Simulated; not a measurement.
# SnF4: one candidate structure

Where does SnF4 go from the start given, structure reported for this formula (I4/mmm, No. 139)?

Computed with an electronic-structure code (DFT PBE, scalar-relativistic, plane waves, PAW, unless a step's input says otherwise).

### Step 1. The structure to begin with

Symmetry: I4/mmm, No. 139, tetragonal system. The conventional cell has a = 4.050 Å, b = 4.050 Å, c = 7.930 Å, α = 90.00°, β = 90.00°, γ = 90.00°. Sn (site symmetry 4/mmm) is surrounded by 6 F at 1.88 to 2.02 Å. F (site symmetry 4mm) has 1 Sn at 1.88 Å as nearest neighbours. F (site symmetry mmm) has 2 Sn at 2.02 Å as nearest neighbours.

As a file:

```xyz
5
Lattice="-2.0250 2.0250 3.9650 2.0250 -2.0250 3.9650 2.0250 2.0250 -3.9650" Properties=species:S:1:pos:R:3 pbc="T T T"
Sn    0.0000    0.0000    0.0000
F     0.0000    0.0000    1.8794
F     0.0000    0.0000    6.0506
F     0.0000    2.0250    0.0000
F     2.0250    0.0000    0.0000
```

### Step 2. Probe: one point at the start

Input file input.yaml:

```yaml
crystal:
  lattice:
    - [-2.025, 2.025, 3.965]
    - [2.025, -2.025, 3.965]
    - [2.025, 2.025, -3.965]
  atoms:
    - { symbol: Sn, position: [0.0, 0.0, 0.0] }
    - { symbol: F, position: [0.237, 0.237, 0.0] }
    - { symbol: F, position: [0.763, 0.763, 0.0] }
    - { symbol: F, position: [0.5, 0.0, 0.5] }
    - { symbol: F, position: [0.0, 0.5, 0.5] }
basis:
  ecutwfc: 420
kpoints:
  mp_grid: { grid: [6, 6, 6] }
hamiltonian:
  xc: pbe
scf:
  occupations: { method: gaussian, width: 0.1 }
  lower_state_search: "off"
output:
  forces: true
  stress: true
  eigenvalues: true
```

Command:

```console
$ dft run input.yaml --threads 1 --pin off --max-ram 2560MiB --backend cpu --events-out ev --progress --plain --runs-dir out
```

What it wrote, shortened:

```text
[...]
SCF converged after 6 iterations
Free energy (F): -9258.211840 eV
[...]
E sigma→0 (E₀):  -9258.211840 eV
Fermi energy:    4.486775 eV
[...]
--- Forces (eV/Å), atoms counted from 1 ---
  atom   1  Sn     0.00000000     0.00000000     0.00000000
  atom   2  F      0.00000000     0.00000000     0.64927781
  atom   3  F      0.00000000    -0.00000000    -0.64927781
  atom   4  F     -0.00000000     0.00000000     0.00000000
  atom   5  F      0.00000000     0.00000000     0.00000000
[...]
--- Stress (GPa, compression-positive) ---
        8.356784      -0.000000       0.000000
       -0.000000       8.356784       0.000000
       -0.000000      -0.000000       8.667252
  P = ⅓ Tr σ = 8.4603 GPa (84.603 kbar)
--- Band table (eV; the first three rows and the last of 30) ---
  k-point 0: bands = ["-19.6349", "-19.5263", "-18.8357", "-17.1978", "-16.3940", "-16.2608", "-16.2608", "-15.0406", "-14.4651", "-2.6199", "-2.6199", "-1.1314", "-0.3446", "0.5964", "0.5964", "0.6502", "1.4711", "1.5009", "1.5009", "2.4671", "2.4671", "6.2661", "14.5107", "15.5799", "15.5799"]
[...]
```

Wall time 2.1 s (1 thread of AMD EPYC 7B13 (Zen 3), shared host); peak memory 0.41 GiB.

From the probe: pressure 8.5 GPa, largest force 0.65 eV/Å, gap on this mesh 3.56 eV. Stress or forces are large, so a loose relaxation on a coarse mesh comes first.

### Step 3. Coarse relaxation

input.yaml, as its differences from that of step 2:

```diff
@@ -24 +24,6 @@
   eigenvalues: true
+relax:
+  adjacent_minimum: "off"
+  f_tol: 0.04
+  max_steps: 70
+  cell: { stress_tol: 0.4 }
```

Command:

```console
$ dft run input.yaml --threads 1 --pin off --max-ram 2560MiB --backend cpu --events-out ev --progress --plain --runs-dir out
```

What it wrote:

```text
Warning: RAYON_NUM_THREADS=1 ignored (pool sized by the plan → 1); use --threads N
Engine: dft, x86_64-unknown-linux-gnu
Pseudopotentials: kind: paw
Pseudopotential: Sn, paw, valence charge 14, recommended cutoff 420 eV (normal), Sn.paw
Pseudopotential: F, paw, valence charge 7, recommended cutoff 420 eV (normal), F.paw
Functional definition: PBE
  parameter kappa = 0.804
  parameter beta = 0.06672455060314922
  exchange = pbe_x(kappa = kappa, mu = beta*pi^2/3)
  correlation = pbe_c(beta = beta)
Crystal: 5 atoms, lattice volume = 65.036 Å³
Basis set: ecut = 420 eV, 1273 PW (Γ), exchange–correlation on 72×72×72 points (8 copies of the dense FFT grid, shifted against one another)
Bands: 26, of which v1, the nominal top of the filled ones, is band 21 counted from 1 (20 counted from 0)
Symmetry: 16 space group operations
Space group: I4/mmm (ITA 139), of the structure as read, at distance tolerance 4.0e-5 Å
k-points: 30 of 216
Non-local potential: Sn, projectors of the file, l = 0: 2, l = 1: 2, l = 2: 2, l = 3: 2
Non-local potential: F, projectors of the file, l = 0: 2, l = 1: 2, l = 2: 1
PAW form: soft (Blöchl's): semilocal exchange-correlation on the pseudo side does not see the compensation charge
PAW one-centre angular grid: Sn, 590 points (default); XC on 64 Gauss nodes
PAW one-centre angular grid: F, 110 points (default); XC on 64 Gauss nodes
Initial density: superposition of atomic densities (neutral atoms: chi_scale 0, normalization atom), corrected by the library's trained network
Initial wavefunctions: pseudopotential atomic-orbital guess
Functional: x = pbe(κ = 0.804, μ = 0.2195149727645171), c = pbe(β = 0.06672455060314922)
SCF iter   1: F=—  HF=-9258.210245 eV  |F-HF|=—  |Δ(HF+E_count)|=         —  Δρ=2.20e-3  dr2=2.88e-3  ethr=1.77e-3  ⟨swp⟩=6.1  Hψ=3730  notcnv=0
preconditioner: auto → none  [insulator: Δε(μ)=3.596 eV  Ē_g=20.620 eV  σ=0.100 eV  W_gap=1.00  n_scr=14 (ndim 8)  ℏωp=29.8 eV  f_vac=0.107  D(μ)=0.00/eV (n_scr^D=0)  ε∞_Penn≈3.1]
SCF iter   2: F=—  HF=-9258.211845 eV  |F-HF|=—  |Δ(HF+E_count)|=   1.60e-3  Δρ=2.22e-3  dr2=1.49e-3  ethr=6.86e-6  ⟨swp⟩=2.0  Hψ=1652  notcnv=0
SCF iter   3: F=—  HF=-9258.211634 eV  |F-HF|=—  |Δ(HF+E_count)|=   2.12e-4  Δρ=6.90e-4  dr2=1.41e-4  ethr=3.55e-6  ⟨swp⟩=2.0  Hψ=1089  notcnv=0  defer=2
SCF iter   4: F=—  HF=-9258.211733 eV  |F-HF|=—  |Δ(HF+E_count)|=   9.93e-5  Δρ=1.43e-4  dr2=4.64e-6  ethr=3.35e-7  ⟨swp⟩=2.3  Hψ=1181  notcnv=0  defer=2
SCF iter   5: F=—  HF=-9258.211840 eV  |F-HF|=—  |Δ(HF+E_count)|=   1.07e-4  Δρ=4.46e-5  dr2=4.20e-7  ethr=1.10e-8  ⟨swp⟩=2.0  Hψ=1320  notcnv=0  defer=2
SCF iter   6: F=—  HF=-9258.211840 eV  |F-HF|=—  |Δ(HF+E_count)|=   4.07e-7  Δρ=1.86e-5  dr2=1.06e-7  ethr=2.38e-10  ⟨swp⟩=8.8  Hψ=3600  notcnv=0
SCF iter   7: F=-9258.211840 eV  HF=-9258.211840 eV  |F-HF|=5.38e-10  |Δ(HF+E_count)|=   6.11e-8  Δρ=2.87e-6  dr2=2.78e-9  ethr=2.38e-10  ⟨swp⟩=5.6  Hψ=3007  notcnv=0
SCF 1 converged in 7 iterations: F = -9258.211840 eV  dr2 = 2.78e-9
relax step   1: F+E_penalty+E_count = -9258.21184041 eV  Δ(F+E_penalty+E_count) = +0.000e0 eV  max|allowed force component| = 6.493e-1 eV/Å  Δτ_max = 0.0000 Å  P = +8.460 GPa  Ω = 65.036 Å³  (7 SCF iters, dr2 threshold 1.00e-7 eV, accepted)
Crystal: 5 atoms, lattice volume = 70.635 Å³
Basis set: ecut = 420 eV, 1393 PW (Γ), exchange–correlation on 72×72×72 points (8 copies of the dense FFT grid, shifted against one another)
Initial density: handed on by an earlier stage of this run
Initial wavefunctions: those handed on with the density
iter 1 solved again at ethr=1.16e-4 eV; its pass at ethr=3.10e-3 eV (dr2=4.86e-2 eV) is discarded
SCF iter   1: F=—  HF=-9258.299406 eV  |F-HF|=—  |Δ(HF+E_count)|=         —  Δρ=1.55e-2  dr2=4.56e-2  ethr=1.16e-4  ⟨swp⟩=1.6  Hψ=4189  notcnv=0
preconditioner: auto → none  [insulator: Δε(μ)=3.309 eV  Ē_g=19.993 eV  σ=0.100 eV  W_gap=1.00  n_scr=14 (ndim 8)  ℏωp=28.6 eV  f_vac=0.186  D(μ)=0.00/eV (n_scr^D=0)  ε∞_Penn≈3.1]
SCF iter   2: F=—  HF=-9258.289302 eV  |F-HF|=—  |Δ(HF+E_count)|=   1.01e-2  Δρ=7.41e-3  dr2=6.37e-3  ethr=1.08e-4  ⟨swp⟩=2.0  Hψ=1440  notcnv=0
SCF iter   3: F=—  HF=-9258.290730 eV  |F-HF|=—  |Δ(HF+E_count)|=   1.43e-3  Δρ=3.41e-3  dr2=4.16e-3  ethr=1.52e-5  ⟨swp⟩=2.0  Hψ=1320  notcnv=0
SCF iter   4: F=—  HF=-9258.289982 eV  |F-HF|=—  |Δ(HF+E_count)|=   7.48e-4  Δρ=1.16e-3  dr2=2.35e-4  ethr=9.90e-6  ⟨swp⟩=2.2  Hψ=1264  notcnv=0
SCF iter   5: F=—  HF=-9258.290006 eV  |F-HF|=—  |Δ(HF+E_count)|=   2.41e-5  Δρ=1.78e-4  dr2=5.62e-6  ethr=5.58e-7  ⟨swp⟩=2.7  Hψ=1367  notcnv=0
SCF iter   6: F=—  HF=-9258.290010 eV  |F-HF|=—  |Δ(HF+E_count)|=   3.28e-6  Δρ=6.07e-5  dr2=1.66e-6  ethr=1.34e-8  ⟨swp⟩=2.0  Hψ=1110  notcnv=0
SCF iter   7: F=-9258.290009 eV  HF=-9258.290009 eV  |F-HF|=1.47e-8  |Δ(HF+E_count)|=   2.58e-7  Δρ=6.42e-6  dr2=1.45e-8  ethr=1.19e-9  ⟨swp⟩=8.1  Hψ=3441  notcnv=0
SCF 2 converged in 7 iterations: F = -9258.290009 eV  dr2 = 1.45e-8
relax step   2: F+E_penalty+E_count = -9258.29000948 eV  Δ(F+E_penalty+E_count) = -7.817e-2 eV  max|allowed force component| = 1.154e-1 eV/Å  Δτ_max = 0.0652 Å  P = +0.825 GPa  Ω = 70.635 Å³  energy of the carried Pulay correction = -2.741e-2 eV  (7 SCF iters, dr2 threshold 5.00e-7 eV, accepted)
Crystal: 5 atoms, lattice volume = 70.500 Å³
iter 1 solved again at ethr=3.28e-6 eV; its pass at ethr=3.10e-3 eV (dr2=1.38e-3 eV) is discarded
SCF iter   1: F=—  HF=-9258.293385 eV  |F-HF|=—  |Δ(HF+E_count)|=         —  Δρ=4.19e-3  dr2=1.36e-3  ethr=3.28e-6  ⟨swp⟩=2.0  Hψ=4416  notcnv=0
preconditioner: auto → none  [insulator: Δε(μ)=3.232 eV  Ē_g=20.005 eV  σ=0.100 eV  W_gap=1.00  n_scr=14 (ndim 8)  ℏωp=28.7 eV  f_vac=0.164  D(μ)=0.00/eV (n_scr^D=0)  ε∞_Penn≈3.1]
SCF iter   2: F=—  HF=-9258.293673 eV  |F-HF|=—  |Δ(HF+E_count)|=   2.88e-4  Δρ=1.97e-3  dr2=2.80e-4  ethr=3.23e-6  ⟨swp⟩=2.2  Hψ=1266  notcnv=0
SCF iter   3: F=—  HF=-9258.293885 eV  |F-HF|=—  |Δ(HF+E_count)|=   2.12e-4  Δρ=5.03e-4  dr2=7.67e-5  ethr=6.67e-7  ⟨swp⟩=2.8  Hψ=1442  notcnv=0
SCF iter   4: F=—  HF=-9258.293868 eV  |F-HF|=—  |Δ(HF+E_count)|=   1.74e-5  Δρ=9.59e-5  dr2=2.16e-6  ethr=1.83e-7  ⟨swp⟩=2.0  Hψ=1131  notcnv=0
SCF iter   5: F=-9258.293868 eV  HF=-9258.293868 eV  |F-HF|=2.17e-7  |Δ(HF+E_count)|=   1.32e-7  Δρ=2.74e-5  dr2=2.75e-7  ethr=1.19e-9  ⟨swp⟩=7.0  Hψ=3512  notcnv=0
SCF 3 converged in 5 iterations: F = -9258.293868 eV  dr2 = 2.75e-7
relax step   3: F+E_penalty+E_count = -9258.29386778 eV  Δ(F+E_penalty+E_count) = -3.858e-3 eV  max|allowed force component| = 2.704e-2 eV/Å  Δτ_max = 0.0182 Å  P = +0.116 GPa  Ω = 70.500 Å³  energy of the carried Pulay correction = -2.678e-2 eV  (5 SCF iters, dr2 threshold 5.00e-7 eV, accepted)
[... 11 lines left out ...]
relax step   4: F+E_penalty+E_count = -9258.33814612 eV  Δ(F+E_penalty+E_count) = -4.428e-2 eV  max|allowed force component| = 1.791e-2 eV/Å  Δτ_max = 0.0000 Å  P = +1.208 GPa  Ω = 70.500 Å³  stress off target by 1.31e0 GPa  SCF on the basis re-selected at this cell (its energy is not comparable with the rows above)  (7 SCF iters)
[... 12 lines left out ...]
relax step   5: F+E_penalty+E_count = -9258.33850879 eV  Δ(F+E_penalty+E_count) = -3.627e-4 eV  max|allowed force component| = 2.436e-3 eV/Å  Δτ_max = 0.0281 Å  P = +0.443 GPa  Ω = 72.021 Å³  energy of the carried Pulay correction = -7.623e-3 eV  (6 SCF iters, dr2 threshold 5.00e-7 eV, accepted)
[... 11 lines left out ...]
relax step   6: F+E_penalty+E_count = -9258.33310877 eV  Δ(F+E_penalty+E_count) = +5.400e-3 eV  max|allowed force component| = 2.029e-2 eV/Å  Δτ_max = 0.0287 Å  P = +0.053 GPa  Ω = 73.369 Å³  energy of the carried Pulay correction = -1.539e-2 eV  (6 SCF iters, dr2 threshold 5.00e-7 eV, accepted)
[... 10 lines left out ...]
relax step   7: F+E_penalty+E_count = -9258.35141894 eV  Δ(F+E_penalty+E_count) = -1.831e-2 eV  max|allowed force component| = 1.509e-2 eV/Å  Δτ_max = 0.0000 Å  P = +0.220 GPa  Ω = 73.369 Å³  stress off target by 5.99e-1 GPa  SCF on the basis re-selected at this cell (its energy is not comparable with the rows above)  (7 SCF iters)
[... 12 lines left out ...]
relax step   8: F+E_penalty+E_count = -9258.34858740 eV  Δ(F+E_penalty+E_count) = +2.832e-3 eV  max|allowed force component| = 3.639e-2 eV/Å  Δτ_max = 0.0225 Å  P = -0.008 GPa  Ω = 74.369 Å³  energy of the carried Pulay correction = -4.657e-3 eV  (6 SCF iters, dr2 threshold 5.00e-7 eV, accepted)
iter 1 solved again at ethr=1.20e-7 eV; its pass at ethr=3.10e-3 eV (dr2=5.04e-5 eV) is discarded
SCF iter   1: F=—  HF=-9258.353497 eV  |F-HF|=—  |Δ(HF+E_count)|=         —  Δρ=1.91e-4  dr2=3.30e-6  ethr=1.20e-7  ⟨swp⟩=3.1  Hψ=5879  notcnv=0
preconditioner: auto → none  [insulator: Δε(μ)=3.218 eV  Ē_g=19.809 eV  σ=0.100 eV  W_gap=1.00  n_scr=14 (ndim 8)  ℏωp=27.9 eV  f_vac=0.214  D(μ)=0.00/eV (n_scr^D=0)  ε∞_Penn≈3.0]
SCF iter   2: F=—  HF=-9258.353488 eV  |F-HF|=—  |Δ(HF+E_count)|=   8.69e-6  Δρ=8.69e-5  dr2=1.13e-6  ethr=7.86e-9  ⟨swp⟩=2.0  Hψ=1410  notcnv=0
SCF iter   3: F=—  HF=-9258.353524 eV  |F-HF|=—  |Δ(HF+E_count)|=   3.55e-5  Δρ=4.33e-5  dr2=2.11e-7  ethr=2.69e-9  ⟨swp⟩=2.0  Hψ=1097  notcnv=0
SCF iter   4: F=—  HF=-9258.353533 eV  |F-HF|=—  |Δ(HF+E_count)|=   9.17e-6  Δρ=6.83e-6  dr2=2.14e-8  ethr=5.02e-10  ⟨swp⟩=2.1  Hψ=1350  notcnv=0
SCF iter   5: F=-9258.353533 eV  HF=-9258.353533 eV  |F-HF|=1.08e-8  |Δ(HF+E_count)|=   2.16e-8  Δρ=2.67e-6  dr2=2.36e-9  ethr=7.62e-12  ⟨swp⟩=3.4  Hψ=3112  notcnv=0
SCF 9 converged in 5 iterations: F = -9258.353533 eV  dr2 = 2.36e-9
relax step   9: F+E_penalty+E_count = -9258.35353306 eV  Δ(F+E_penalty+E_count) = -4.946e-3 eV  max|allowed force component| = 3.781e-2 eV/Å  Δτ_max = 0.0000 Å  P = +0.017 GPa  Ω = 74.369 Å³  stress off target by 5.86e-2 GPa  SCF on the basis re-selected at this cell (its energy is not comparable with the rows above)  (5 SCF iters)
basis re-selected at this cell: Δ(F+E_penalty+E_count) = -4.946e-3 eV, ΔP = +0.025 GPa vs the last step (what re-selecting the basis moved, of the pressure what is left beyond the Pulay correction that the steps carried, after the strain that the cell walked since its last selection, with what the two solves' SCF thresholds leave and, on support functions, any second-order correction that the steps lacked; it is no measure of the basis error at this ecutwfc). This SCF's stress stands 5.86e-2 GPa from its target on what of the cell is left free (relax.cell.stress_tol is 4.00e-1 GPa) and its largest allowed force component is 3.78e-2 eV/Å (relax.f_tol is 4.00e-2 eV/Å): within both
SCF converged after 5 iterations
Free energy (F): -9258.353533 eV
Harris-Foulkes:  -9258.353533 eV  (|F-HF|=1.08e-8)
Internal energy: -9258.353533 eV  (E = F + TS)
E sigma→0 (E₀):  -9258.353533 eV
Fermi energy:    2.758670 eV
--- Per-component energies (eV) ---
  E_band       = -357.321754
  E_kinetic    = 1010.694480
  E_local      = -3776.357116  (includes V_loc(G=0)·N_el)
  E_nonlocal   = 264.674057
  E_hartree    = 1640.443658
  E_xc         = -695.596785
  E_vxc        = -498.093542  (∫ρ·V_xc dr)
  E_paw        = -4951.083209  (= ΣΔE_a)
  E_vpaw       = -639.135172  (= ΣTr[D̂ρ^β])
  E_aug_tail   = 0.008279  (compensation charges beyond the density's cutoff)
  E_ewald      = -2751.136897
  E_smearing   = -0.000000  (= −TS)
  E_closure    = 0.000000  (closes the sum)
  Σ components = -9258.353533   (vs F -9258.353533, Δ=0.00e0)
--- Forces (eV/Å), atoms counted from 1 ---
  atom   1  Sn    -0.00000000    -0.00000000    -0.00000000
  atom   2  F      0.00000000    -0.00000000    -0.03781300
  atom   3  F      0.00000000    -0.00000000     0.03781300
  atom   4  F      0.00000000     0.00000000     0.00000000
  atom   5  F     -0.00000000     0.00000000     0.00000000
  max |Σ_I F_I| component: 1.36e-19 eV/Å
--- Stress (GPa, compression-positive) ---
        0.055100      -0.000000      -0.000000
       -0.000000       0.055100      -0.000000
        0.000000      -0.000000      -0.058618
  P = ⅓ Tr σ = 0.0172 GPa (0.172 kbar)
--- Band table (eV; the first three rows and the last of 30) ---
  k-point 0: bands = ["-20.7608", "-20.6478", "-20.1540", "-18.6775", "-18.0818", "-17.9394", "-17.9394", "-16.8896", "-16.2227", "-3.7428", "-3.7428", "-2.2582", "-2.0545", "-0.6692", "-0.6692", "-0.5923", "-0.0775", "0.1780", "0.1780", "0.9024", "0.9024", "4.3664", "12.1570", "13.3571", "13.3571", "14.4254"]
  k-point 1: bands = ["-20.6233", "-20.5317", "-20.1306", "-18.7031", "-18.0881", "-17.9427", "-17.9420", "-17.2075", "-16.3174", "-4.6750", "-3.1848", "-2.0965", "-1.2232", "-0.8621", "-0.8048", "-0.5507", "-0.1710", "0.3318", "0.4097", "0.5524", "0.9008", "5.0971", "12.2036", "12.3836", "13.4354", "13.8986"]
  k-point 2: bands = ["-20.2933", "-20.2635", "-20.0644", "-18.7537", "-18.1009", "-17.9493", "-17.9473", "-17.9007", "-16.5350", "-5.7177", "-1.9658", "-1.6799", "-1.3546", "-1.1061", "-0.4396", "-0.2936", "-0.2822", "0.0178", "0.5186", "0.8646", "0.8920", "6.8181", "10.5650", "11.3149", "12.7717", "14.2035"]
  k-point 29: bands = ["-20.7624", "-20.6746", "-19.9699", "-18.8996", "-18.0816", "-17.9377", "-17.9377", "-16.8900", "-16.1714", "-3.8109", "-3.8109", "-2.3755", "-1.5546", "-0.7553", "-0.7013", "-0.7013", "-0.5278", "0.2526", "0.2526", "0.9727", "0.9727", "5.2559", "11.1567", "13.0366", "13.6939", "13.6939"]
--- Relaxed structure (6 steps of the walk, 6 accepted, 3 SCFs on fresh bases) ---
  F+E_penalty+E_count = -9258.35353306 eV   max|allowed force component| = 3.781e-2 eV/Å   (the final SCF, on the basis selected at the relaxed cell)
  cell:  # Å, volume = 74.3689 Å³
    - [-2.0794835850049584, 2.0794835850049584, 4.299523058649607]
    - [2.0794835850049584, -2.0794835850049584, 4.299523058649607]
    - [2.0794835850049584, 2.0794835850049584, -4.299523058649607]
  atoms:
    - { symbol: Sn, position: [2.972114111708697e-37, -2.7497628247264904e-34, -2.746790710614782e-34] }
    - { symbol: F, position: [0.22107433747855854, 0.22107433747855854, -1.9624213135352677e-34] }
    - { symbol: F, position: [0.7789256625214415, 0.7789256625214415, -2.121218705075988e-34] }
    - { symbol: F, position: [0.5, 1.2954511019861654e-33, 0.5] }
    - { symbol: F, position: [-1.0451031328828633e-35, 0.5, 0.5] }
```

Wall time 23 s (1 thread of AMD EPYC 7B13 (Zen 3), shared host); peak memory 0.44 GiB.

The steps of the relaxation:

| step | E - E(step 1) (eV/cell) | largest force component (eV/Å) | pressure (GPa) | volume (Å³) |
| --- | --- | --- | --- | --- |
| 1 | 0.0000 | 0.6493 | 8.46 | 65.04 |
| 2 | -0.0782 | 0.1154 | 0.82 | 70.63 |
| 3 | -0.0820 | 0.0270 | 0.12 | 70.50 |
| 4 | -0.1263 | 0.0179 | 1.21 | 70.50 |
| 5 | -0.1267 | 0.0024 | 0.44 | 72.02 |
| 6 | -0.1213 | 0.0203 | 0.05 | 73.37 |
| 7 | -0.1396 | 0.0151 | 0.22 | 73.37 |
| 8 | -0.1367 | 0.0364 | -0.01 | 74.37 |
| 9 | -0.1417 | 0.0378 | 0.02 | 74.37 |

Step 1 is the start. Steps 4, 7, 9 each repeat the geometry before them on a plane-wave basis chosen anew, so the energy can jump there without any move. The walk judges its steps with a correction for the finite basis (Pulay term) that this column leaves out, so accepted steps can climb here and lower ones be refused.

Lengths and angles in the start's conventional setting:

|  | before | after | change |
| --- | --- | --- | --- |
| a (Å) | 4.050 | 4.159 | +2.7 % |
| b (Å) | 4.050 | 4.159 | +2.7 % |
| c (Å) | 7.930 | 8.599 | +8.4 % |
| volume (Å³/atom) | 13.01 | 14.87 | +14.4 % |
| shortest distance (Å) | 1.879 | 1.901 | +1.2 % |
| space group (0.01 Å) | I4/mmm | I4/mmm | same |

The end holds layers, chains or molecules that no bond joins, and this functional has no dispersion term, so the space between them comes out too large.

Forces and stress were held to the start's 16 operations: a distortion of lower symmetry was not tested.

(Part 1 of 2 ends here.)
